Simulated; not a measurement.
# CaZr: what a guessed cell relaxes into, part 2 of 2

Where does this trial cell of CaZr go when cell and atoms are let free?

DFT PBE, scalar-relativistic, plane waves, PAW. Earlier steps stand in the parts before.

### Step 4. Full relaxation

The end of the coarse run is made exact in the group found at a tolerance of 0.06 Å and reduced to its primitive cell.

input.yaml reads:

```yaml
crystal:
  lattice:
    - [3.8762531388, 0.0, 0.0]
    - [0.0, 3.8762531388, 0.0]
    - [0.0, 0.0, 3.8762531388]
  atoms:
    - { symbol: Ca, position: [0.5, 0.5, 0.5] }
    - { symbol: Zr, position: [0.0, 0.0, 0.0] }
basis:
  ecutwfc: 420
kpoints:
  mp_grid: { grid: [14, 14, 14] }
hamiltonian:
  xc: pbe
scf:
  occupations: { method: gaussian, width: 0.1 }
output:
  forces: true
  stress: true
  eigenvalues: true
  write_density: true
  write_potential: true
  elf: true
  volumetric_format: npy
relax:
  adjacent_minimum: "off"
  f_tol: 0.01
  max_steps: 80
  cell: { stress_tol: 0.05 }
```

Launch:

```console
$ dft run input.yaml --threads 1 --pin off --max-ram 2048MiB --backend cpu --events-out ev --progress --plain --runs-dir out
```

Output:

```text
Warning: RAYON_NUM_THREADS=1 ignored (pool sized by the plan → 1); use --threads N
Engine: dft, aarch64-unknown-linux-gnu
Pseudopotentials: kind: paw
Pseudopotential: Ca, paw, valence charge 10, recommended cutoff 420 eV (normal), Ca.paw
Pseudopotential: Zr, paw, valence charge 12, recommended cutoff 420 eV (normal), Zr.paw
Functional definition: PBE
  parameter kappa = 0.804
  parameter beta = 0.06672455060314922
  exchange = pbe_x(kappa = kappa, mu = beta*pi^2/3)
  correlation = pbe_c(beta = beta)
Crystal: 2 atoms, lattice volume = 58.242 Å³
Basis set: ecut = 420 eV, 1141 PW (Γ), exchange–correlation on 54×54×54 points (8 copies of the dense FFT grid, shifted against one another)
Bands: 15, of which v1, the nominal top of the filled ones, is band 11 counted from 1 (10 counted from 0)
Symmetry: 48 space group operations
Space group: Pm-3m (ITA 221), of the structure as read, at distance tolerance 3.9e-5 Å
k-points: 120 of 2744
Non-local potential: Ca, projectors of the file, l = 0: 3, l = 1: 2, l = 2: 2
Non-local potential: Zr, projectors of the file, l = 0: 3, l = 1: 2, l = 2: 2, l = 3: 2
PAW form: soft (Blöchl's): semilocal exchange-correlation on the pseudo side does not see the compensation charge
PAW one-centre angular grid: Ca, 110 points (default); XC on 64 Gauss nodes
PAW one-centre angular grid: Zr, 590 points (default); XC on 64 Gauss nodes
Initial density: superposition of atomic densities (neutral atoms: chi_scale 0, normalization atom), corrected by the library's trained network
Initial wavefunctions: pseudopotential atomic-orbital guess
Functional: x = pbe(κ = 0.804, μ = 0.2195149727645171), c = pbe(β = 0.06672455060314922)
SCF iter   1: F=—  HF=-5999.465053 eV  |F-HF|=—  |Δ(HF+E_count)|=         —  Δρ=2.52e-3  dr2=6.80e-3  ethr=1.77e-3  ⟨swp⟩=6.1  Hψ=10794  notcnv=0
preconditioner: auto → Kerker (q_TF=auto, 2.320 Å⁻¹)  [metal: Δε(μ)=0.003 eV  Ē_g=2.582 eV  σ=0.100 eV  W_gap=0.01  n_scr=18 (ndim 8)  ℏωp=11.9 eV  f_vac=0.000  D(μ)=2.98/eV (n_scr^D=26)]
SCF iter   2: F=—  HF=-5999.464156 eV  |F-HF|=—  |Δ(HF+E_count)|=   8.98e-4  Δρ=1.46e-3  dr2=2.23e-3  ethr=3.09e-5  ⟨swp⟩=1.0  Hψ=2761  notcnv=0
SCF iter   3: F=—  HF=-5999.463844 eV  |F-HF|=—  |Δ(HF+E_count)|=   3.12e-4  Δρ=3.78e-4  dr2=1.28e-4  ethr=1.01e-5  ⟨swp⟩=2.0  Hψ=2087  notcnv=0
SCF iter   4: F=—  HF=-5999.463826 eV  |F-HF|=—  |Δ(HF+E_count)|=   1.77e-5  Δρ=8.96e-5  dr2=4.90e-6  ethr=5.80e-7  ⟨swp⟩=1.9  Hψ=2027  notcnv=0
SCF iter   5: F=—  HF=-5999.463842 eV  |F-HF|=—  |Δ(HF+E_count)|=   1.56e-5  Δρ=1.77e-5  dr2=2.26e-7  ethr=2.23e-8  ⟨swp⟩=2.0  Hψ=2623  notcnv=0
SCF iter   6: F=-5999.463842 eV  HF=-5999.463842 eV  |F-HF|=6.77e-10  |Δ(HF+E_count)|=   4.46e-8  Δρ=4.23e-6  dr2=1.10e-8  ethr=4.55e-10  ⟨swp⟩=8.5  Hψ=11793  notcnv=0
SCF 1 converged in 6 iterations: F = -5999.463842 eV  dr2 = 1.10e-8
relax step   1: F+E_penalty+E_count = -5999.46384180 eV  Δ(F+E_penalty+E_count) = +0.000e0 eV  max|allowed force component| = 2.945e-29 eV/Å  Δτ_max = 0.0000 Å  P = -0.333 GPa  Ω = 58.242 Å³  (6 SCF iters, dr2 threshold 1.00e-7 eV, accepted)
Crystal: 2 atoms, lattice volume = 57.777 Å³
Initial density: handed on by an earlier stage of this run
Initial wavefunctions: those handed on with the density
iter 1 solved again at ethr=2.34e-7 eV; its pass at ethr=3.10e-3 eV (dr2=5.15e-5 eV) is discarded
SCF iter   1: F=—  HF=-5999.464342 eV  |F-HF|=—  |Δ(HF+E_count)|=         —  Δρ=1.99e-4  dr2=5.19e-5  ethr=2.34e-7  ⟨swp⟩=2.0  Hψ=11818  notcnv=0
preconditioner: auto → Kerker (q_TF=auto, 2.323 Å⁻¹)  [metal: Δε(μ)=0.006 eV  Ē_g=2.603 eV  σ=0.100 eV  W_gap=0.03  n_scr=18 (ndim 8)  ℏωp=12.0 eV  f_vac=0.000  D(μ)=2.96/eV (n_scr^D=26)]
SCF iter   2: F=—  HF=-5999.464341 eV  |F-HF|=—  |Δ(HF+E_count)|=   8.75e-7  Δρ=8.65e-5  dr2=7.80e-6  ethr=2.34e-7  ⟨swp⟩=2.0  Hψ=2084  notcnv=0
SCF iter   3: F=—  HF=-5999.464341 eV  |F-HF|=—  |Δ(HF+E_count)|=   5.81e-7  Δρ=3.23e-5  dr2=4.75e-7  ethr=3.55e-8  ⟨swp⟩=2.0  Hψ=2176  notcnv=0
SCF iter   4: F=-5999.464341 eV  HF=-5999.464341 eV  |F-HF|=5.21e-9  |Δ(HF+E_count)|=   1.89e-7  Δρ=4.47e-6  dr2=9.20e-9  ethr=9.09e-10  ⟨swp⟩=8.0  Hψ=10770  notcnv=0
SCF 2 converged in 4 iterations: F = -5999.464341 eV  dr2 = 9.20e-9
relax step   2: F+E_penalty+E_count = -5999.46434076 eV  Δ(F+E_penalty+E_count) = -4.990e-4 eV  max|allowed force component| = 7.231e-31 eV/Å  Δτ_max = 0.0000 Å  P = +0.009 GPa  Ω = 57.777 Å³  energy of the carried Pulay correction = +2.493e-5 eV  (4 SCF iters, dr2 threshold 2.00e-7 eV, accepted)
Initial wavefunctions: pseudopotential atomic-orbital guess (no wavefunctions were taken with the density)
iter 1 solved again at ethr=1.57e-7 eV; its pass at ethr=3.10e-3 eV (dr2=3.45e-5 eV) is discarded
SCF iter   1: F=—  HF=-5999.464306 eV  |F-HF|=—  |Δ(HF+E_count)|=         —  Δρ=9.03e-6  dr2=1.28e-8  ethr=1.57e-7  ⟨swp⟩=3.0  Hψ=15646  notcnv=0
eigensolver tolerance schedule: the retry pair's looser diagonalisation over-reported the residual by 2690.57 of it (diagonalisation noise at 0.16 of the residual, at the tolerance the schedule requests for it); recorded, not acted on — ethr = c·dr2/N_el stays at c = 1.0e-1
SCF iter   2: F=—  HF=-5999.464316 eV  |F-HF|=—  |Δ(HF+E_count)|=   9.89e-6  Δρ=5.06e-6  dr2=5.10e-9  ethr=5.83e-11  ⟨swp⟩=2.8  Hψ=3483  notcnv=0
SCF iter   3: F=—  HF=-5999.464316 eV  |F-HF|=—  |Δ(HF+E_count)|=   3.82e-9  Δρ=8.88e-7  dr2=2.78e-10  ethr=2.32e-11  ⟨swp⟩=2.0  Hψ=3017  notcnv=0
SCF iter   4: F=—  HF=-5999.464316 eV  |F-HF|=—  |Δ(HF+E_count)|=  4.00e-11  Δρ=2.75e-7  dr2=2.88e-11  ethr=1.26e-12  ⟨swp⟩=2.1  Hψ=2526  notcnv=0
SCF iter   5: F=-5999.464316 eV  HF=-5999.464316 eV  |F-HF|=1.82e-12  |Δ(HF+E_count)|=  1.09e-11  Δρ=3.88e-8  dr2=6.83e-13  ethr=1.00e-12  ⟨swp⟩=5.0  Hψ=6658  notcnv=0
SCF 3 converged in 5 iterations: F = -5999.464316 eV  dr2 = 6.83e-13
relax step   3: F+E_penalty+E_count = -5999.46431615 eV  Δ(F+E_penalty+E_count) = +2.461e-5 eV  max|allowed force component| = 1.906e-30 eV/Å  Δτ_max = 0.0000 Å  P = +0.009 GPa  Ω = 57.777 Å³  stress off target by 8.63e-3 GPa  SCF on the basis re-selected at this cell (its energy is not comparable with the rows above)  (5 SCF iters)
basis re-selected at this cell: Δ(F+E_penalty+E_count) = +2.461e-5 eV, ΔP = -0.000 GPa vs the last step (what re-selecting the basis moved, of the pressure what is left beyond the Pulay correction that the steps carried, after the strain that the cell walked since its last selection, with what the two solves' SCF thresholds leave and, on support functions, any second-order correction that the steps lacked; it is no measure of the basis error at this ecutwfc). This SCF's stress stands 8.63e-3 GPa from its target on what of the cell is left free (relax.cell.stress_tol is 5.00e-2 GPa) and its largest allowed force component is 1.91e-30 eV/Å (relax.f_tol is 1.00e-2 eV/Å): within both
SCF converged after 5 iterations
Free energy (F): -5999.464316 eV
Harris-Foulkes:  -5999.464316 eV  (|F-HF|=1.82e-12)
Internal energy: -5999.449514 eV  (E = F + TS)
E sigma→0 (E₀):  -5999.456915 eV
Entropy (-TS):   -0.014802 eV (-7.401 meV/atom)
Fermi energy:    9.236690 eV
--- Per-component energies (eV) ---
  E_band       = -277.361895
  E_kinetic    = 608.131988
  E_local      = -1465.451851  (includes V_loc(G=0)·N_el)
  E_nonlocal   = 145.663444
  E_hartree    = 469.514346
  E_xc         = -296.815549
  E_vxc        = -359.336528  (∫ρ·V_xc dr)
  E_paw        = -3812.716571  (= ΣΔE_a)
  E_vpaw       = -145.397655  (= ΣTr[D̂ρ^β])
  E_aug_tail   = 0.000018  (compensation charges beyond the density's cutoff)
  E_ewald      = -1647.775340
  E_smearing   = -0.014802  (= −TS)
  E_closure    = 0.000000  (closes the sum)
  Σ components = -5999.464316   (vs F -5999.464316, Δ=0.00e0)
--- Forces (eV/Å), atoms counted from 1 ---
  atom   1  Ca     0.00000000     0.00000000    -0.00000000
  atom   2  Zr    -0.00000000    -0.00000000    -0.00000000
  max |Σ_I F_I| component: 2.50e-30 eV/Å
--- Stress (GPa, compression-positive) ---
        0.008633       0.000000      -0.000000
        0.000000       0.008633      -0.000000
       -0.000000      -0.000000       0.008633
  P = ⅓ Tr σ = 0.0086 GPa (0.086 kbar)
--- Band table (eV; the first three rows and the last of 120) ---
  k-point 0: bands = ["-40.0818", "-31.2576", "-18.0515", "-18.0515", "-18.0515", "-12.2706", "-12.2706", "-12.2706", "4.5206", "7.8806", "7.8806", "10.7521", "10.7521", "10.7521", "13.2839"]
  k-point 1: bands = ["-40.0816", "-31.2573", "-18.0552", "-18.0510", "-18.0510", "-12.2761", "-12.2706", "-12.2706", "4.5878", "7.9150", "7.9152", "10.7208", "10.7208", "10.7738", "13.1868"]
  k-point 2: bands = ["-40.0810", "-31.2566", "-18.0654", "-18.0497", "-18.0497", "-12.2915", "-12.2706", "-12.2706", "4.7859", "8.0053", "8.0164", "10.6353", "10.6353", "10.8366", "12.9165"]
  k-point 119: bands = ["-40.0699", "-31.2400", "-18.1112", "-18.1112", "-18.1112", "-12.3580", "-12.3580", "-12.3580", "8.5751", "8.5751", "8.5751", "10.0172", "10.0172", "10.0172", "12.1773"]
--- Relaxed structure (2 steps of the walk, 2 accepted, 1 SCFs on fresh bases) ---
  F+E_penalty+E_count = -5999.46431615 eV   max|allowed force component| = 1.906e-30 eV/Å   (the final SCF, on the basis selected at the relaxed cell)
  cell:  # Å, volume = 57.7771 Å³
    - [3.8659109527335564, 0.0, -4.814824860968089e-35]
    - [-1.6049416203226965e-35, 3.8659109527335564, 4.814824860968089e-35]
    - [-4.814824860968089e-35, 4.814824860968089e-35, 3.8659109527335564]
  atoms:
    - { symbol: Ca, position: [0.5, 0.5, 0.5] }
    - { symbol: Zr, position: [-1.2421337535398036e-35, -2.0702229225663393e-36, 0.0] }
```

It took 16 s on 1 thread of Arm Neoverse V2, shared host; peak memory 0.39 GiB.

The steps of the relaxation:

```
step  energy from step 1 (eV/cell)  largest force component (eV/Å)  pressure (GPa)  volume (Å³)
   1                        0.0000                          0.0000           -0.33        58.24
   2                       -0.0005                          0.0000            0.01        57.78
   3                       -0.0005                          0.0000            0.01        57.78
```

Step 1 is the start. Step 3 repeats the geometry before it on a plane-wave basis chosen anew for that cell, so its energy need not be comparable with the rows above.

|  | before | after | change |
| --- | --- | --- | --- |
| a (Å) | 3.876 | 3.866 | -0.3 % |
| b (Å) | 3.876 | 3.866 | -0.3 % |
| c (Å) | 3.876 | 3.866 | -0.3 % |
| volume (Å³/atom) | 29.12 | 28.89 | -0.8 % |
| shortest distance (Å) | 3.357 | 3.348 | -0.3 % |
| space group (0.01 Å) | Pm-3m | Pm-3m | same |

The run keeps the 48 symmetry operations of the start, so it could not have lowered the symmetry.

Density in a lattice plane of the grid's cell (edges 3.87 and 3.87 Å, at 0.500 of the third edge), which holds Ca.

Ten even steps from '0' (0.08 e/Å³) to '9' (6.95 e/Å³):
```
000000000000000000000000
000000000000000000000000
000000000000000000000000
000000000000000000000000
000000000000000000000000
000000000011111000000000
000000001123432110000000
000000002356765320000000
000000012578987521000000
000000013579997531000000
000000012578987521000000
000000002356765320000000
000000001123432110000000
000000000011111000000000
000000000000000000000000
000000000000000000000000
000000000000000000000000
000000000000000000000000
000000000000000000000000
000000000000000000000000
```
Columns run along the first of these edges and rows up along the second, over one cell in 24 and 20 even steps from the bottom left corner. Atoms in the plane (fractional): Ca at (0.50, 0.50).

ELF in the same plane.

Ten even steps from ' ' (0.07) to '@' (0.86):
```
****####********++++==========++++********####**
####********++==--::::......::::--==++********##
####****++==--::..              ..::--==++****##
##****++==::..                      ..::==++****
****++==::        ..::======::..        ::==++**
****++--..      --++##%%@@%%##++--      ..--++**
**++==::      --##%%@@@@@@@@@@%%##--      ::==++
++++--..    ::**%%@@@@@@@@@@@@@@%%**::    ..--++
++==::..    ==%%@@@@@@@@@@@@@@@@@@%%==    ..::==
++==::..  ..==%%@@@@@@%%%%%%@@@@@@%%==..  ..::==
++==::..    ==%%@@@@@@@@@@@@@@@@@@%%==    ..::==
++++--..    ::**%%@@@@@@@@@@@@@@%%**::    ..--++
**++==::      --##%%@@@@@@@@@@%%##--      ::==++
****++--..      --++##%%@@%%##++--      ..--++**
****++==::        ..::======::..        ::==++**
##****++==::..                      ..::==++****
####****++==--::..              ..::--==++****##
####********++==--::::......::::--==++********##
****####********++++==========++++********####**
****######**********++++++++++**********######**
```
Columns run along the first of these edges and rows up along the second, over one cell in 24 and 20 even steps from the bottom left corner. Atoms in the plane (fractional): Ca at (0.50, 0.50).

Both are smooth fields of the valence electrons: close to the nuclei they are not physical.

Maxima of ELF outside the ion cores: 0.62 between the atoms, 2.0 Å from Zr.

### Step 5. Changing settings: pseudopotentials.kind nc, dr2_threshold 1.0e-06

input.yaml reads:

```yaml
crystal:
  lattice:
    - [3.8659109527, 0.0, 0.0]
    - [0.0, 3.8659109527, 0.0]
    - [0.0, 0.0, 3.8659109527]
  atoms:
    - { symbol: Ca, position: [0.5, 0.5, 0.5] }
    - { symbol: Zr, position: [0.0, 0.0, 0.0] }
basis:
  ecutwfc: 420
kpoints:
  mp_grid: { grid: [14, 14, 14] }
hamiltonian:
  xc: pbe
  pseudopotentials: { kind: nc }
scf:
  occupations: { method: gaussian, width: 0.1 }
  convergence: { dr2_threshold: 1.0e-06 }
output:
  forces: true
  eigenvalues: true
  stress: true
```

Launch:

```console
$ dft run input.yaml --threads 1 --pin off --max-ram 2048MiB --backend cpu --events-out ev --progress --plain --runs-dir out
```

Output:

```text
Warning: basis.ecutwfc = 420 eV is below the records' recommended 925.187132 eV, and the density's cutoff is lower with it unless basis.ecutrho_ratio is high enough to keep the records' density cutoff: compare with a run at a higher cutoff
Warning: scf.convergence.dr2_threshold = 1e-6 eV is looser than this run's default, which is 1e-7 eV or tighter. The error in the forces grows as the threshold's square root, so leave the key out unless less accurate forces are enough
Warning: output.stress: scf.convergence.dr2_threshold = 1e-6 eV is looser than the 2e-10 eV advised for a printed stress (1e-10 eV for each atom of the cell: 2). What an SCF threshold leaves in a stress goes as its square root, and in the free energy as the threshold itself, and one threshold admits the most on a small cell: of the crystals measured, under no hybrid functional and no lock of the moments, on runs that ended without the residual-converged pass, on stresses that held no estimate of that error, the worst erred by over 100 MPa in a component at 1e-7 eV an atom and by under 5 at 1e-10. Set scf.convergence.dr2_threshold to 2e-10 eV or tighter. The threshold is an SCF's pass mark: one that does not reach it within its budget of iterations ends unconverged, or closes short of it on a stop that the run arms, and scf.convergence.dr2_threshold's page says what that costs each kind of run
Warning: RAYON_NUM_THREADS=1 ignored (pool sized by the plan → 1); use --threads N
Engine: dft, aarch64-unknown-linux-gnu
Pseudopotentials: kind: nc
Pseudopotential: Ca, nc, valence charge 10, recommended cutoff 925.187132 eV (normal), Ca.nc.paw (PseudoDojo's, or run here from an input of PseudoDojo's: the run reads no file of this project's for it)
Pseudopotential: Zr, nc, valence charge 12, recommended cutoff 897.975746 eV (normal), Zr.nc.paw
Functional definition: PBE
  parameter kappa = 0.804
  parameter beta = 0.06672455060314922
  exchange = pbe_x(kappa = kappa, mu = beta*pi^2/3)
  correlation = pbe_c(beta = beta)
Crystal: 2 atoms, lattice volume = 57.777 Å³
Basis set: ecut = 420 eV, 1141 PW (Γ), exchange–correlation on 54×54×54 points (8 copies of the dense FFT grid, shifted against one another)
Bands: 15, of which v1, the nominal top of the filled ones, is band 11 counted from 1 (10 counted from 0)
Symmetry: 48 space group operations
Space group: Pm-3m (ITA 221), of the structure as read, at distance tolerance 3.9e-5 Å
k-points: 120 of 2744
Non-local potential: Ca, projectors of the file, l = 0: 2, l = 1: 2, l = 2: 2
Non-local potential: Zr, projectors of the file, l = 0: 2, l = 1: 2, l = 2: 2
Initial density: superposition of atomic densities (chi_scale 0.1, normalization cell, long waves kept (reshape's long-wave potential 0.00 eV rms))
Initial wavefunctions: pseudopotential atomic-orbital guess
Functional: x = pbe(κ = 0.804, μ = 0.2195149727645171), c = pbe(β = 0.06672455060314922)
SCF iter   1: F=—  HF=-2426.141553 eV  |F-HF|=—  |Δ(HF+E_count)|=         —  Δρ=4.47e-2  dr2=1.46e0  ethr=3.10e-3  ⟨swp⟩=8.4  Hψ=13301  notcnv=0
preconditioner: auto → Kerker (q_TF=auto, 2.323 Å⁻¹)  [metal: Δε(μ)=0.015 eV  Ē_g=2.758 eV  σ=0.100 eV  W_gap=0.09  n_scr=18 (ndim 8)  ℏωp=12.0 eV  f_vac=0.000  D(μ)=2.90/eV (n_scr^D=26)]
SCF iter   2: F=—  HF=-2425.839491 eV  |F-HF|=—  |Δ(HF+E_count)|=   3.02e-1  Δρ=2.06e-2  dr2=2.46e-1  ethr=3.10e-3  ⟨swp⟩=3.7  Hψ=4320  notcnv=0
SCF iter   3: F=—  HF=-2425.798831 eV  |F-HF|=—  |Δ(HF+E_count)|=   4.07e-2  Δρ=4.27e-3  dr2=5.56e-3  ethr=1.12e-3  ⟨swp⟩=3.7  Hψ=3314  notcnv=0
SCF iter   4: F=—  HF=-2425.800522 eV  |F-HF|=—  |Δ(HF+E_count)|=   1.69e-3  Δρ=7.11e-4  dr2=3.33e-4  ethr=2.53e-5  ⟨swp⟩=2.0  Hψ=2901  notcnv=0
SCF iter   5: F=—  HF=-2425.800495 eV  |F-HF|=—  |Δ(HF+E_count)|=   2.74e-5  Δρ=1.88e-4  dr2=1.60e-5  ethr=1.51e-6  ⟨swp⟩=2.4  Hψ=3114  notcnv=0
SCF iter   6: F=-2425.800495 eV  HF=-2425.800495 eV  |F-HF|=1.78e-7  |Δ(HF+E_count)|=   5.15e-7  Δρ=2.67e-5  dr2=4.49e-7  ethr=4.55e-9  ⟨swp⟩=11.6  Hψ=13651  notcnv=0
SCF 1 converged in 6 iterations: F = -2425.800495 eV  dr2 = 4.49e-7
SCF converged after 6 iterations
Free energy (F): -2425.800495 eV
Harris-Foulkes:  -2425.800495 eV  (|F-HF|=1.78e-7)
Internal energy: -2425.785840 eV  (E = F + TS)
E sigma→0 (E₀):  -2425.793168 eV
Entropy (-TS):   -0.014655 eV (-7.327 meV/atom)
Fermi energy:    9.374851 eV
--- Per-component energies (eV) ---
  E_band       = -275.434865
  E_kinetic    = 748.105738
  E_local      = -1826.761429  (includes V_loc(G=0)·N_el)
  E_nonlocal   = 326.483031
  E_hartree    = 444.335632
  E_xc         = -470.173472
  E_vxc        = -411.950261  (∫ρ·V_xc dr)
  E_ewald      = -1647.775340
  E_smearing   = -0.014655  (= −TS)
  E_closure    = -0.000000  (closes the sum)
  Σ components = -2425.800495   (vs F -2425.800495, Δ=0.00e0)
--- Forces (eV/Å), atoms counted from 1 ---
  atom   1  Ca     0.00000000    -0.00000000     0.00000000
  atom   2  Zr     0.00000000     0.00000000     0.00000000
  max |Σ_I F_I| component: 1.22e-29 eV/Å
--- Stress (GPa, compression-positive) ---
        0.523960       0.000000       0.000000
        0.000000       0.523960       0.000000
        0.000000       0.000000       0.523960
  P = ⅓ Tr σ = 0.5240 GPa (5.240 kbar)
--- Band table (eV; the first three rows and the last of 120) ---
  k-point 0: bands = ["-39.9029", "-30.9447", "-17.8830", "-17.8830", "-17.8830", "-12.4448", "-12.4448", "-12.4448", "4.7056", "8.0136", "8.0136", "10.9256", "10.9256", "10.9256", "13.6201"]
  k-point 1: bands = ["-39.9124", "-30.9563", "-17.8887", "-17.8887", "-17.8880", "-12.4497", "-12.4451", "-12.4451", "4.7639", "8.0481", "8.0585", "10.8717", "10.8717", "10.9444", "13.4921"]
  k-point 2: bands = ["-39.8912", "-30.9265", "-17.8825", "-17.8793", "-17.8793", "-12.4637", "-12.4445", "-12.4445", "4.9624", "8.1481", "8.1526", "10.7811", "10.7811", "11.0048", "13.2103"]
  k-point 119: bands = ["-39.8422", "-30.8517", "-17.9143", "-17.9143", "-17.9143", "-12.5283", "-12.5283", "-12.5283", "8.6844", "8.6844", "8.6844", "10.2504", "10.2504", "10.2504", "12.3323"]
```

Wall time 5 s (1 thread of Arm Neoverse V2, shared host); peak memory 0.3 GiB.

| run | ending | energy change | pressure (GPa) | gap (eV) | force (eV/Å) | cycles | time |
| --- | --- | --- | --- | --- | --- | --- | --- |
| step 4 | converged | - | 0.0 | 0.00 | 0.00 | - | 16 s |
| variant | converged | not comparable | 0.5 | 0.00 | 0.00 | 6 | 5 s |

After a change of potentials the difference of the totals has no physical meaning; the pressure goes from 0.0 to 0.5 GPa. The cutoff is far under what these potentials recommend, so these values carry a basis error that can be large.

### Step 6. Results

This closing draws on all 2 parts. Changes of volume or cell count from the first structure of part 1.

| quantity | value |
| --- | --- |
| symmetry at the end (tolerance 0.05 Å) | space group Pm-3m (No. 221) |
| conventional cell | a = 3.866 Å, b = 3.866 Å, c = 3.866 Å, α = 90.00°, β = 90.00°, γ = 90.00° |
| volume | 28.89 Å³/atom |
| energy over the elements | +0.62 eV/atom |
| gap on the mesh | none (metal) |

**Reading.** The space group Pm-3m (No. 221) is kept, and the volume per atom grows by 9.5 % from the first guess. The formation energy is positive, so the separate elements lie lower. No finished test with a distortion of lower symmetry is shown, so the end may be a saddle point.
